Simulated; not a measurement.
# V2Te6Mo: a trial structure relaxed, part 2 of 4

Where does this trial cell of V2Te6Mo go when cell and atoms are let free?

DFT PBE, scalar-relativistic, plane waves, PAW. The steps go on from the part before.

**3. A loose first relaxation**

File input.yaml:

```yaml
crystal:
  lattice:
    - [2.70506228, 0.0, 0.0]
    - [-1.35253114, 2.34265266, 0.0]
    - [0.0, 0.0, 39.94429795]
  atoms:
    - { symbol: V, position: [0.0, 0.0, 0.33333333], spin: -2.0 }
    - { symbol: V, position: [0.0, 0.0, 0.66666667], spin: -2.0 }
    - { symbol: Te, position: [0.33333333, 0.66666667, 0.29928515] }
    - { symbol: Te, position: [0.33333333, 0.66666667, 0.63261849] }
    - { symbol: Te, position: [0.33333333, 0.66666667, 0.96595182] }
    - { symbol: Te, position: [0.33333333, 0.66666667, 0.03404818] }
    - { symbol: Te, position: [0.33333333, 0.66666667, 0.36738151] }
    - { symbol: Te, position: [0.33333333, 0.66666667, 0.70071485] }
    - { symbol: Mo, position: [0.0, 0.0, 0.0] }
basis:
  ecutwfc: 420
kpoints:
  mp_grid: { grid: [6, 6, 1] }
hamiltonian:
  xc: pbe
scf:
  occupations: { method: gaussian, width: 0.1 }
  lower_state_search: "off"
output:
  forces: true
  stress: true
  eigenvalues: true
  populations: true
magnetization:
  spin_polarized: true
relax:
  adjacent_minimum: "off"
  f_tol: 0.04
  max_steps: 70
  cell: { stress_tol: 0.4 }
```

Command:

```sh
dft run input.yaml --threads 4 --pin off --max-ram 8192MiB --backend cpu --events-out ev --progress --plain --runs-dir out
```

What it wrote:

```text
Warning: RAYON_NUM_THREADS=4 ignored (pool sized by the plan → 4); use --threads N
Engine: dft, x86_64-unknown-linux-gnu
[... 5 set-up lines as earlier in the session ...]
  parameter kappa = 0.804
  parameter beta = 0.06672455060314922
  exchange = pbe_x(kappa = kappa, mu = beta*pi^2/3)
  correlation = pbe_c(beta = beta)
Crystal: 9 atoms, lattice volume = 253.128 Å³
Basis set: ecut = 420 eV, 4999 PW (Γ), exchange–correlation on 40×40×540 points (8 copies of the dense FFT grid, shifted against one another)
Bands: 84, of which v1, the nominal top of the filled ones, is band 68 counted from 1 (67 counted from 0)
[... 2 set-up lines as earlier in the session ...]
Magnetic group: BNS 187.209 (UNI 1439), of the structure as read, at distance tolerance 6.3e-5 Å
k-points: 7 of 36 (time reversal used)
Non-local potential: V, projectors of the file, l = 0: 3, l = 1: 2, l = 2: 3, l = 3: 1
Non-local potential: Te, projectors of the file, l = 0: 2, l = 1: 2, l = 2: 2, l = 3: 2
Non-local potential: Mo, projectors of the file, l = 0: 3, l = 1: 2, l = 2: 2, l = 3: 1
PAW form: soft (Blöchl's): semilocal exchange-correlation on the pseudo side does not see the compensation charge
PAW one-centre angular grid: V, 590 points (default); XC on 64 Gauss nodes
PAW one-centre angular grid: Te, 590 points (default); XC on 64 Gauss nodes
PAW one-centre angular grid: Mo, 590 points (default); XC on 64 Gauss nodes
Starting moments: Σ|m| = 4 μB on 2 of 9 sites
Initial wavefunctions: pseudopotential atomic-orbital guess
Functional: x = pbe(κ = 0.804, μ = 0.2195149727645171), c = pbe(β = 0.06672455060314922)
SCF iter   1: F=—  HF=-52612.447051 eV  |F-HF|=—  |Δ(HF+E_count)|=         —  Δρ=1.23e-1 (↑1.23e-1 ↓5.49e-2)  dr2=6.38e2  dr2_m=3.21e0  M=-0.858 μB ∫|m|=1.318 μB  β_m=0.30  ethr=3.10e-3  ⟨swp⟩=14.4  Hψ=7724  notcnv=0  defer=13
preconditioner: auto → Resta (q_TF=auto, 2.460 Å⁻¹)  ε∞=2.9  [insulator: Δε(μ)=0.141 eV  Ē_g=12.154 eV  σ=0.100 eV  W_gap=0.58  n_scr=30 (ndim 8)  ℏωp=16.8 eV  f_vac=0.512  D(μ)=4.59/eV (n_scr^D=22)  ε∞_Penn≈2.9  vacuum switching on, ρ_ref=1.1e-2 e/Å³]
spin=Collinear: Resta preconditioning applied to the charge; magnetization (m = ρ↑ − ρ↓) channel mixes plain (no charge-response kernel on spin).
SCF iter   2: F=—  HF=-55425.042870 eV  |F-HF|=—  |Δ(HF+E_count)|=    2.81e3  Δρ=7.63e-1 (↑7.34e-1 ↓7.63e-1)  dr2=5.27e5  dr2_m=4.34e0  M=0.081 μB ∫|m|=0.769 μB  β_m=0.30  ethr=3.10e-3  ⟨swp⟩=45.2  Hψ=54015  notcnv=56  defer=167
preconditioner: auto → LDOS  [metal: Δε(μ)=0.020 eV  Ē_g=17.461 eV  σ=0.100 eV  W_gap=0.11  n_scr=30 (ndim 8)  ℏωp=20.4 eV  f_vac=0.498  D(μ)=18.31/eV (n_scr^D=230)]
spin=Collinear: LDOS preconditioning applied to the charge; magnetization (m = ρ↑ − ρ↓) channel mixes plain (no charge-response kernel on spin).
SCF iter   3: F=—  HF=-52619.107784 eV  |F-HF|=—  |Δ(HF+E_count)|=    2.81e3  Δρ=5.82e-2 (↑4.49e-2 ↓5.82e-2)  dr2=2.64e3  dr2_m=1.19e0  M=-0.745 μB ∫|m|=0.800 μB  β_m=0.30  ethr=3.10e-3  ⟨swp⟩=27.5  Hψ=30063  notcnv=0  defer=60
SCF iter   4: F=—  HF=-52596.636553 eV  |F-HF|=—  |Δ(HF+E_count)|=    2.25e1  Δρ=3.98e-2 (↑3.98e-2 ↓1.79e-2)  dr2=6.60e1  dr2_m=7.40e-1  M=-0.484 μB ∫|m|=0.575 μB  β_m=0.30  ethr=3.10e-3  ⟨swp⟩=10.9  Hψ=4646  notcnv=0  defer=112
SCF iter   5: F=—  HF=-52594.858535 eV  |F-HF|=—  |Δ(HF+E_count)|=    1.78e0  Δρ=2.76e-2 (↑2.76e-2 ↓1.36e-2)  dr2=3.27e1  dr2_m=3.54e-1  M=-0.639 μB ∫|m|=0.651 μB  β_m=1.00  ethr=3.10e-3  ⟨swp⟩=5.1  Hψ=2034  notcnv=0  defer=113
SCF iter   6: F=—  HF=-52593.398317 eV  |F-HF|=—  |Δ(HF+E_count)|=    1.46e0  Δρ=1.03e-2 (↑1.00e-2 ↓1.03e-2)  dr2=1.25e1  dr2_m=6.52e-3  M=-0.687 μB ∫|m|=0.701 μB  β_m=1.00  ethr=3.10e-3  ⟨swp⟩=7.1  Hψ=2967  notcnv=0  defer=113
SCF iter   7: F=—  HF=-52593.010218 eV  |F-HF|=—  |Δ(HF+E_count)|=   3.88e-1  Δρ=6.51e-3 (↑6.51e-3 ↓6.24e-3)  dr2=3.86e0  dr2_m=2.31e-3  M=-0.668 μB ∫|m|=0.678 μB  β_m=0.30  ethr=3.10e-3  ⟨swp⟩=6.0  Hψ=1864  notcnv=0  defer=122
SCF iter   8: F=—  HF=-52592.800838 eV  |F-HF|=—  |Δ(HF+E_count)|=   2.09e-1  Δρ=3.94e-3 (↑3.94e-3 ↓3.72e-3)  dr2=1.03e0  dr2_m=9.29e-4  M=-0.738 μB ∫|m|=0.745 μB  β_m=0.30  ethr=2.84e-3  ⟨swp⟩=4.4  Hψ=1628  notcnv=0  defer=122
SCF iter   9: F=—  HF=-52592.732158 eV  |F-HF|=—  |Δ(HF+E_count)|=   6.87e-2  Δρ=2.67e-3 (↑2.67e-3 ↓2.18e-3)  dr2=8.23e-1  dr2_m=1.04e-3  M=-0.716 μB ∫|m|=0.721 μB  β_m=0.30  ethr=7.58e-4  ⟨swp⟩=5.4  Hψ=1950  notcnv=0  defer=113
SCF iter  10: F=—  HF=-52592.693842 eV  |F-HF|=—  |Δ(HF+E_count)|=   3.83e-2  Δρ=1.87e-3 (↑1.45e-3 ↓1.87e-3)  dr2=6.04e-1  dr2_m=3.03e-3  M=-0.674 μB ∫|m|=0.676 μB  β_m=0.30  ethr=6.05e-4  ⟨swp⟩=5.4  Hψ=1958  notcnv=0  defer=115
SCF iter  11: F=—  HF=-52592.685508 eV  |F-HF|=—  |Δ(HF+E_count)|=   8.33e-3  Δρ=1.25e-3 (↑1.25e-3 ↓1.06e-3)  dr2=2.08e-1  dr2_m=1.77e-3  M=-0.661 μB ∫|m|=0.663 μB  β_m=0.30  ethr=4.44e-4  ⟨swp⟩=2.4  Hψ=1362  notcnv=0  defer=108
SCF iter  12: F=—  HF=-52592.675133 eV  |F-HF|=—  |Δ(HF+E_count)|=   1.04e-2  Δρ=1.04e-3 (↑1.04e-3 ↓9.96e-4)  dr2=1.60e-1  dr2_m=1.73e-3  M=-0.637 μB ∫|m|=0.639 μB  β_m=0.30  ethr=1.53e-4  ⟨swp⟩=3.1  Hψ=1681  notcnv=0  defer=109
SCF iter  13: F=—  HF=-52592.675463 eV  |F-HF|=—  |Δ(HF+E_count)|=   3.30e-4  Δρ=1.90e-3 (↑1.05e-3 ↓1.90e-3)  dr2=9.80e-1  dr2_m=1.94e-3  M=-0.599 μB ∫|m|=0.601 μB  β_m=0.30  ethr=1.18e-4  ⟨swp⟩=2.6  Hψ=1374  notcnv=0  defer=110
SCF iter  14: F=—  HF=-52592.671919 eV  |F-HF|=—  |Δ(HF+E_count)|=   3.54e-3  Δρ=7.94e-4 (↑7.94e-4 ↓6.89e-4)  dr2=1.24e-1  dr2_m=9.82e-4  M=-0.600 μB ∫|m|=0.601 μB  β_m=0.30  ethr=1.18e-4  ⟨swp⟩=2.4  Hψ=1364  notcnv=0  defer=109
SCF iter  15: F=—  HF=-52592.671587 eV  |F-HF|=—  |Δ(HF+E_count)|=   3.32e-4  Δρ=1.12e-3 (↑6.10e-4 ↓1.12e-3)  dr2=2.80e-1  dr2_m=9.27e-4  M=-0.578 μB ∫|m|=0.579 μB  β_m=0.30  ethr=9.09e-5  ⟨swp⟩=2.5  Hψ=1429  notcnv=0  defer=108
Mixer restart at iter 15: flushing history
spin-set hold released at iteration 15 (site moments' squared step at or under half its running peak, from the soft ceiling on): the magnetisation degrees of freedom join the quasi-Newton model from the next iteration; the mixer history was flushed
SCF iter  16: F=—  HF=-52592.670879 eV  |F-HF|=—  |Δ(HF+E_count)|=   7.08e-4  Δρ=8.91e-4 (↑4.71e-4 ↓8.91e-4)  dr2=1.38e-1  dr2_m=6.99e-4  M=-0.566 μB ∫|m|=0.567 μB  β_m=0.61  ethr=9.09e-5  ⟨swp⟩=1.5  Hψ=1231  notcnv=0  defer=108
SCF iter  17: F=—  HF=-52592.670512 eV  |F-HF|=—  |Δ(HF+E_count)|=   3.68e-4  Δρ=3.86e-4 (↑2.21e-4 ↓3.86e-4)  dr2=1.66e-3  dr2_m=2.04e-4  M=-0.509 μB ∫|m|=0.510 μB  β_m=0.82  ethr=9.09e-5  ⟨swp⟩=1.6  Hψ=1234  notcnv=0  defer=108
SCF iter  18: F=—  HF=-52592.670644 eV  |F-HF|=—  |Δ(HF+E_count)|=   1.32e-4  Δρ=2.28e-4 (↑2.28e-4 ↓2.08e-4)  dr2=1.25e-3  dr2_m=7.93e-5  M=-0.447 μB ∫|m|=0.448 μB  β_m=0.71  ethr=1.22e-6  ⟨swp⟩=3.1  Hψ=2107  notcnv=0  defer=108
SCF iter  19: F=—  HF=-52592.670763 eV  |F-HF|=—  |Δ(HF+E_count)|=   1.18e-4  Δρ=1.33e-4 (↑1.33e-4 ↓1.09e-4)  dr2=1.50e-3  dr2_m=2.48e-5  M=-0.381 μB ∫|m|=0.381 μB  β_m=0.64  ethr=9.16e-7  ⟨swp⟩=3.0  Hψ=1944  notcnv=0  defer=108
SCF iter  20: F=—  HF=-52592.670883 eV  |F-HF|=—  |Δ(HF+E_count)|=   1.20e-4  Δρ=8.07e-5 (↑8.07e-5 ↓5.29e-5)  dr2=6.35e-4  dr2_m=6.53e-6  M=-0.297 μB ∫|m|=0.298 μB  β_m=0.65  ethr=9.16e-7  ⟨swp⟩=2.5  Hψ=1370  notcnv=0  defer=108
SCF iter  21: F=—  HF=-52592.670937 eV  |F-HF|=—  |Δ(HF+E_count)|=   5.46e-5  Δρ=6.43e-5 (↑6.43e-5 ↓4.14e-5)  dr2=5.47e-5  dr2_m=3.06e-6  M=-0.240 μB ∫|m|=0.240 μB  β_m=0.64  ethr=4.67e-7  ⟨swp⟩=2.3  Hψ=1481  notcnv=0  defer=108
SCF iter  22: F=—  HF=-52592.671052 eV  |F-HF|=—  |Δ(HF+E_count)|=   1.14e-4  Δρ=5.11e-5 (↑5.11e-5 ↓2.83e-5)  dr2=5.88e-5  dr2_m=1.52e-6  M=-0.166 μB ∫|m|=0.167 μB  β_m=0.64  ethr=4.02e-8  ⟨swp⟩=3.1  Hψ=2490  notcnv=0  defer=108
SCF iter  23: F=—  HF=-52592.671071 eV  |F-HF|=—  |Δ(HF+E_count)|=   1.92e-5  Δρ=5.37e-5 (↑5.37e-5 ↓3.43e-5)  dr2=3.86e-5  dr2_m=4.45e-7  M=-0.108 μB ∫|m|=0.108 μB  β_m=0.29  ethr=4.02e-8  ⟨swp⟩=3.0  Hψ=2278  notcnv=0  defer=108
SCF iter  24: F=—  HF=-52592.671077 eV  |F-HF|=—  |Δ(HF+E_count)|=   5.59e-6  Δρ=3.51e-5 (↑3.51e-5 ↓2.22e-5)  dr2=4.18e-5  dr2_m=2.00e-7  M=-0.058 μB ∫|m|=0.058 μB  β_m=0.63  ethr=2.84e-8  ⟨swp⟩=3.0  Hψ=2368  notcnv=0  defer=108
SCF iter  25: F=—  HF=-52592.671076 eV  |F-HF|=—  |Δ(HF+E_count)|=   8.67e-7  Δρ=1.56e-5 (↑1.56e-5 ↓7.74e-6)  dr2=1.84e-6  dr2_m=1.11e-7  M=-0.062 μB ∫|m|=0.062 μB  β_m=0.72  ethr=2.84e-8  ⟨swp⟩=1.6  Hψ=1138  notcnv=0  defer=108
SCF iter  26: F=—  HF=-52592.671078 eV  |F-HF|=—  |Δ(HF+E_count)|=   2.42e-6  Δρ=8.26e-6 (↑8.26e-6 ↓5.03e-6)  dr2=5.82e-7  dr2_m=2.44e-8  M=-0.028 μB ∫|m|=0.028 μB  β_m=0.74  ethr=1.35e-9  ⟨swp⟩=4.0  Hψ=2837  notcnv=0  defer=108
SCF iter  27: F=—  HF=-52592.671079 eV  |F-HF|=—  |Δ(HF+E_count)|=   6.30e-7  Δρ=3.01e-6 (↑3.01e-6 ↓2.95e-6)  dr2=1.22e-7  dr2_m=1.07e-9  M=-0.006 μB ∫|m|=0.006 μB  β_m=0.87  ethr=4.28e-10  ⟨swp⟩=4.0  Hψ=2612  notcnv=0  defer=108
iter 28 did not close the SCF: its close was put off for a magnetic moment that had not settled (scf_convergence_deferred on its scf_iter line)
SCF iter  28: F=-52592.671079 eV  HF=-52592.671079 eV  |F-HF|=1.05e-8  |Δ(HF+E_count)|=   1.37e-7  Δρ=1.38e-6 (↑1.38e-6 ↓1.14e-6)  dr2=2.75e-8  dr2_m=1.74e-10  M=-0.000 μB ∫|m|=0.000 μB  β_m=0.75  ethr=7.35e-11  ⟨swp⟩=32.9  Hψ=11648  notcnv=0
iter 29 did not close the SCF: its close was put off until two iterations running show no level that it waits for move by more than its bar (scf_convergence_deferred on its scf_iter line)
SCF iter  29: F=-52592.671079 eV  HF=-52592.671079 eV  |F-HF|=1.16e-8  |Δ(HF+E_count)|=   1.29e-8  Δρ=7.05e-7 (↑7.05e-7 ↓5.77e-7)  dr2=8.05e-9  dr2_m=3.68e-11  M=-0.001 μB ∫|m|=0.001 μB  β_m=0.76  ethr=2.02e-11  ⟨swp⟩=5.4  Hψ=4651  notcnv=0
SCF iter  30: F=-52592.671079 eV  HF=-52592.671079 eV  |F-HF|=9.17e-10  |Δ(HF+E_count)|=   5.82e-9  Δρ=2.00e-7 (↑2.00e-7 ↓1.88e-7)  dr2=8.97e-10  dr2_m=4.38e-11  M=-0.001 μB ∫|m|=0.001 μB  ethr=5.92e-12  ⟨swp⟩=3.7  Hψ=4057  notcnv=0
SCF 1 converged in 30 iterations: F = -52592.671079 eV  dr2 = 8.97e-10
relax step   1: F+E_penalty+E_count = -52592.67107893 eV  Δ(F+E_penalty+E_count) = +0.000e0 eV  max|allowed force component| = 3.724e1 eV/Å  Δτ_max = 0.0000 Å  P = +141.966 GPa  Ω = 253.128 Å³  (30 SCF iters, dr2 threshold 1.00e-7 eV, accepted)
[... from here on, the SCF cycles and remarks between the steps are left out, and one step in 2 is shown ...]
relax step   2: F+E_penalty+E_count = -52628.78303534 eV  Δ(F+E_penalty+E_count) = -3.611e1 eV  max|allowed force component| = 1.693e1 eV/Å  Δτ_max = 0.1950 Å  P = +79.895 GPa  Ω = 277.131 Å³  energy of the carried Pulay correction = -1.411e-2 eV  (34 SCF iters, dr2 threshold 9.00e-7 eV, accepted)
relax step   4: F+E_penalty+E_count = -52656.96912046 eV  Δ(F+E_penalty+E_count) = -7.907e0 eV  max|allowed force component| = 2.663e0 eV/Å  Δτ_max = 0.0662 Å  P = +17.584 GPa  Ω = 352.180 Å³  energy of the carried Pulay correction = -5.108e-2 eV  (25 SCF iters, dr2 threshold 9.00e-7 eV, accepted)
relax step   6: F+E_penalty+E_count = -52661.10335714 eV  Δ(F+E_penalty+E_count) = -9.549e-1 eV  max|allowed force component| = 4.646e-1 eV/Å  Δτ_max = 0.0121 Å  P = +0.828 GPa  Ω = 410.373 Å³  energy of the carried Pulay correction = -7.412e-2 eV  (17 SCF iters, dr2 threshold 9.00e-7 eV, accepted)
relax step   8: F+E_penalty+E_count = -52661.36558996 eV  Δ(F+E_penalty+E_count) = -1.074e-1 eV  max|allowed force component| = 1.002e-1 eV/Å  Δτ_max = 0.0902 Å  P = +0.164 GPa  Ω = 380.935 Å³  energy of the carried Pulay correction = -6.297e-2 eV  (17 SCF iters, dr2 threshold 8.47e-7 eV, accepted)
relax step  10: F+E_penalty+E_count = -52661.50392470 eV  Δ(F+E_penalty+E_count) = -6.399e-2 eV  max|allowed force component| = 1.652e-1 eV/Å  Δτ_max = 0.1113 Å  P = +0.344 GPa  Ω = 345.917 Å³  energy of the carried Pulay correction = -4.834e-2 eV  (11 SCF iters, dr2 threshold 9.00e-7 eV, accepted)
relax step  12: F+E_penalty+E_count = -52661.59890862 eV  Δ(F+E_penalty+E_count) = -4.104e-2 eV  max|allowed force component| = 1.271e-1 eV/Å  Δτ_max = 0.1447 Å  P = +0.513 GPa  Ω = 308.359 Å³  energy of the carried Pulay correction = -3.068e-2 eV  (11 SCF iters, dr2 threshold 6.56e-7 eV, accepted)
relax step  14: F+E_penalty+E_count = -52661.62060034 eV  Δ(F+E_penalty+E_count) = -2.169e-2 eV  max|allowed force component| = 7.666e-2 eV/Å  Δτ_max = 0.0738 Å  P = +0.222 GPa  Ω = 300.172 Å³  energy of the carried Pulay correction = -2.651e-2 eV  (16 SCF iters, accepted)
relax step  16: F+E_penalty+E_count = -52661.66417815 eV  Δ(F+E_penalty+E_count) = -2.536e-2 eV  max|allowed force component| = 8.497e-2 eV/Å  Δτ_max = 0.1459 Å  P = +0.131 GPa  Ω = 277.642 Å³  energy of the carried Pulay correction = -1.440e-2 eV  (11 SCF iters, dr2 threshold 6.74e-7 eV, accepted)
relax step  18: F+E_penalty+E_count = -52661.69338598 eV  Δ(F+E_penalty+E_count) = -9.873e-3 eV  max|allowed force component| = 7.798e-2 eV/Å  Δτ_max = 0.0116 Å  P = +0.159 GPa  Ω = 261.574 Å³  energy of the carried Pulay correction = -5.115e-3 eV  (17 SCF iters, dr2 threshold 9.00e-7 eV, accepted)
relax step  20: F+E_penalty+E_count = -52661.70623122 eV  Δ(F+E_penalty+E_count) = -7.888e-3 eV  max|allowed force component| = 3.729e-2 eV/Å  Δτ_max = 0.1319 Å  P = +0.342 GPa  Ω = 247.562 Å³  energy of the carried Pulay correction = +3.465e-3 eV  (22 SCF iters, accepted)
relax step  22: F+E_penalty+E_count = -52662.49716631 eV  Δ(F+E_penalty+E_count) = -7.927e-1 eV  max|allowed force component| = 8.672e-3 eV/Å  Δτ_max = 0.0000 Å  P = +4.330 GPa  Ω = 252.993 Å³  stress off target by 6.49e0 GPa  SCF on the basis re-selected at this cell (its energy is not comparable with the rows above)  (21 SCF iters)
relax step  24: F+E_penalty+E_count = -52663.16192423 eV  Δ(F+E_penalty+E_count) = -1.041e-1 eV  max|allowed force component| = 1.296e-1 eV/Å  Δτ_max = 0.0709 Å  P = -0.548 GPa  Ω = 283.727 Å³  energy of the carried Pulay correction = -5.704e-3 eV  (12 SCF iters, dr2 threshold 9.00e-7 eV, accepted)
relax step  26: F+E_penalty+E_count = -52663.18656930 eV  Δ(F+E_penalty+E_count) = -6.835e-3 eV  max|allowed force component| = 1.418e-2 eV/Å  Δτ_max = 0.0000 Å  P = -0.003 GPa  Ω = 282.922 Å³  stress off target by 4.63e-3 GPa  SCF on the basis re-selected at this cell (its energy is not comparable with the rows above)  (9 SCF iters)
[... 1 line left out ...]
SCF converged after 9 iterations
Magnetization: 1.9830 μB (68.9915 up, 67.0085 down)
Absolute magnetization: 2.8401 μB (∫|ρ↑−ρ↓|, with the PAW one-centre terms)
Spin contamination: 0.1034 ħ² per cell (⟨S²⟩ above its minimum at these occupations)
Per-site moments (μB) at R_I (Å): [(1.0078616073374485, 1.1200062988661008), (1.0078616073374502, 1.1200062988661008), (-0.06625609315256815, 1.1200062988661008), (-0.06622012555618469, 1.1200526861603846), (0.00023556038394968132, 1.1316702040750455), (0.00023556038394904517, 1.1316702040750457), (-0.0662201255561856, 1.1200526861603863), (-0.06625609315256917, 1.1200062988661008), (0.00029331140710935386, 1.1316702040750455)]
Free energy (F): -52663.186569 eV
Harris-Foulkes:  -52663.186569 eV  (|F-HF|=2.47e-10)
Internal energy: -52663.182330 eV  (E = F + TS)
E sigma→0 (E₀):  -52663.184450 eV
Entropy (-TS):   -0.004239 eV (-0.471 meV/atom)
Fermi energy:    8.095224 eV
--- Per-component energies (eV) ---
  E_band       = -2350.278137
  E_kinetic    = 2195.933032
  E_local      = -18197.172779  (includes V_loc(G=0)·N_el)
  E_nonlocal   = -1804.854436
  E_hartree    = 9731.599245
  E_xc         = -1188.836425
  E_vxc        = -1182.771887  (∫ρ·V_xc dr)
  E_paw        = -33404.461627  (= ΣΔE_a)
  E_vpaw       = -2824.613271  (= ΣTr[D̂ρ^β])
  E_aug_tail   = -0.000560  (compensation charges beyond the density's cutoff)
  E_ewald      = -9995.388780
  E_smearing   = -0.004239  (= −TS)
  E_closure    = -0.000000  (closes the sum)
  Σ components = -52663.186569   (vs F -52663.186569, Δ=0.00e0)
--- Forces (eV/Å), atoms counted from 1 ---
  atom   1  V      0.00000000     0.00000000    -0.00002990
  atom   2  V      0.00000000     0.00000000     0.00002990
  atom   3  Te    -0.00000000    -0.00000000     0.00062513
  atom   4  Te     0.00000000    -0.00000000    -0.00102142
  atom   5  Te     0.00000000    -0.00000000     0.01418448
  atom   6  Te     0.00000000    -0.00000000    -0.01418448
  atom   7  Te     0.00000000    -0.00000000     0.00102142
  atom   8  Te     0.00000000    -0.00000000    -0.00062513
  atom   9  Mo     0.00000000     0.00000000     0.00000000
  max |Σ_I F_I| component: 1.48e-16 eV/Å
--- Stress (GPa, compression-positive) ---
       -0.002552       0.000000       0.000000
        0.000000      -0.002552       0.000000
        0.000000       0.000000      -0.004632
  P = ⅓ Tr σ = -0.0032 GPa (-0.032 kbar)
--- Band table (eV; the first three rows and the last of 14) ---
[... 4 lines left out ...]
--- Relaxed structure (24 steps of the walk, 23 accepted, 2 SCFs on fresh bases) ---
  F+E_penalty+E_count = -52663.18656930 eV   max|allowed force component| = 1.418e-2 eV/Å   (the final SCF, on the basis selected at the relaxed cell)
  cell:  # Å, volume = 282.9216 Å³
    - [3.5903931401297666, 1.6471548509174223e-33, 0.0]
    - [-1.7951965700648833, 3.1093716689257596, 0.0]
    - [0.0, 0.0, 25.34261584040289]
  atoms:
    - { symbol: V, position: [3.7007434429898725e-17, 3.289549685743084e-17, 0.3340042874327382] }
    - { symbol: V, position: [3.7007434429898725e-17, 3.289549685743084e-17, 0.6659957125672618] }
    - { symbol: Te, position: [0.3333333333333334, 0.6666666666666667, 0.26480810071566285] }
    - { symbol: Te, position: [0.3333333333333334, 0.6666666666666667, 0.5967926555772236] }
    - { symbol: Te, position: [0.3333333333333334, 0.6666666666666667, 0.9290885242787021] }
    - { symbol: Te, position: [0.3333333333333334, 0.6666666666666667, 0.07091147572129791] }
    - { symbol: Te, position: [0.3333333333333334, 0.6666666666666667, 0.40320734442277656] }
    - { symbol: Te, position: [0.3333333333333334, 0.6666666666666667, 0.735191899284337] }
    - { symbol: Mo, position: [3.7007434429898743e-17, 3.289549685743074e-17, 1.3752378409894897e-19] }
--- Löwdin populations: 9 sites ---
  site symbol       q [e]    m [muB]
     0      V     12.5179     1.2421
     1      V     12.5179     1.2421
     2     Te     16.1272    -0.1420
     3     Te     16.1233    -0.1420
     4     Te     15.8909     0.0003
     5     Te     15.8909     0.0003
     6     Te     16.1233    -0.1420
     7     Te     16.1272    -0.1420
     8     Mo     14.0192     0.0003
  spilling = 0.004869 (of n_electrons = 136.000000)
```

Run time: 12 min. Hardware: 4 threads of Intel Xeon at 2.50GHz (Skylake/Cascade Lake), shared host; peak memory 1 GiB.

Step by step:

| step | energy from step 1 (eV/cell) | largest force component (eV/Å) | pressure (GPa) | volume (Å³) |
| --- | --- | --- | --- | --- |
| 1 | 0.0000 | 37.2442 | 141.97 | 253.13 |
| 2 | -36.1120 | 16.9283 | 79.89 | 277.13 |
| 3 | -56.3909 | 6.8388 | 37.24 | 316.70 |
| 4 | -64.2980 | 2.6634 | 17.58 | 352.18 |
| 5 | -67.4774 | 0.8648 | 7.05 | 385.07 |
| 6 | -68.4323 | 0.4646 | 0.83 | 410.37 |
| 7 | -68.5871 | 0.1143 | -0.20 | 399.77 |
| 8 | -68.6945 | 0.1002 | 0.16 | 380.94 |
| 9 | -68.7689 | 0.1803 | 0.21 | 364.63 |
| 10 | -68.8328 | 0.1652 | 0.34 | 345.92 |
| 11 | -68.8868 | 0.1024 | 0.14 | 328.00 |
| 12 | -68.9278 | 0.1271 | 0.51 | 308.36 |
| 13 | -68.6915 | 0.8961 | -4.01 | 308.11 |
| 14 | -68.9495 | 0.0767 | 0.22 | 300.17 |
| 15 | -68.9677 | 0.1038 | 0.18 | 291.48 |
| 16 | -68.9931 | 0.0850 | 0.13 | 277.64 |
| 17 | -69.0124 | 0.2835 | 0.95 | 260.10 |
| 18 | -69.0223 | 0.0780 | 0.16 | 261.57 |
| 19 | -69.0273 | 0.0352 | 0.02 | 258.47 |
| 20 | -69.0352 | 0.0373 | 0.34 | 247.56 |
| 21 | -69.0333 | 0.0069 | -0.05 | 252.99 |
| 22 | -69.8261 | 0.0087 | 4.33 | 252.99 |
| 23 | -70.3868 | 0.2574 | 2.58 | 263.97 |
| 24 | -70.4908 | 0.1296 | -0.55 | 283.73 |
| 25 | -70.5087 | 0.0139 | -0.02 | 282.92 |
| 26 | -70.5155 | 0.0142 | 0.00 | 282.92 |

Step 1 is the start. Steps 22, 26 each repeat the geometry before them on a plane-wave basis chosen anew, so the energy can jump there without any move. Step 13 was tried and not accepted. The walk judges its steps with a correction for the finite basis (Pulay term) that this column leaves out, so accepted steps can climb here and lower ones be refused.

|  | before | after | change |
| --- | --- | --- | --- |
| a (Å) | 2.705 | 3.590 | +32.7 % |
| b (Å) | 2.705 | 3.590 | +32.7 % |
| c (Å) | 39.944 | 25.343 | -36.6 % |
| volume (Å³/atom) | 28.13 | 31.44 | +11.8 % |
| shortest distance (Å) | 2.071 | 2.715 | +31.1 % |
| space group (0.01 Å) | P-6m2 | P-6m2 | same |

The end holds layers, chains or molecules that no bond joins, and this functional has no dispersion term, so the space between them comes out too large.

The run keeps the 12 symmetry operations of the start, so it could not have lowered the symmetry.

Site by site:

```
atom  moment in the atom's sphere (μB)  Löwdin electrons
  V1                              1.01             12.52
  V2                              1.01             12.52
 Te3                             -0.07             16.13
 Te4                             -0.07             16.12
 Te5                              0.00             15.89
 Te6                              0.00             15.89
 Te7                             -0.07             16.12
 Te8                             -0.07             16.13
 Mo9                              0.00             14.02
```

The Löwdin counts miss 0.66 of the 136 electrons, which the atomic orbitals do not span, so they are no charges.

(Part 2 of 4 ends here.)
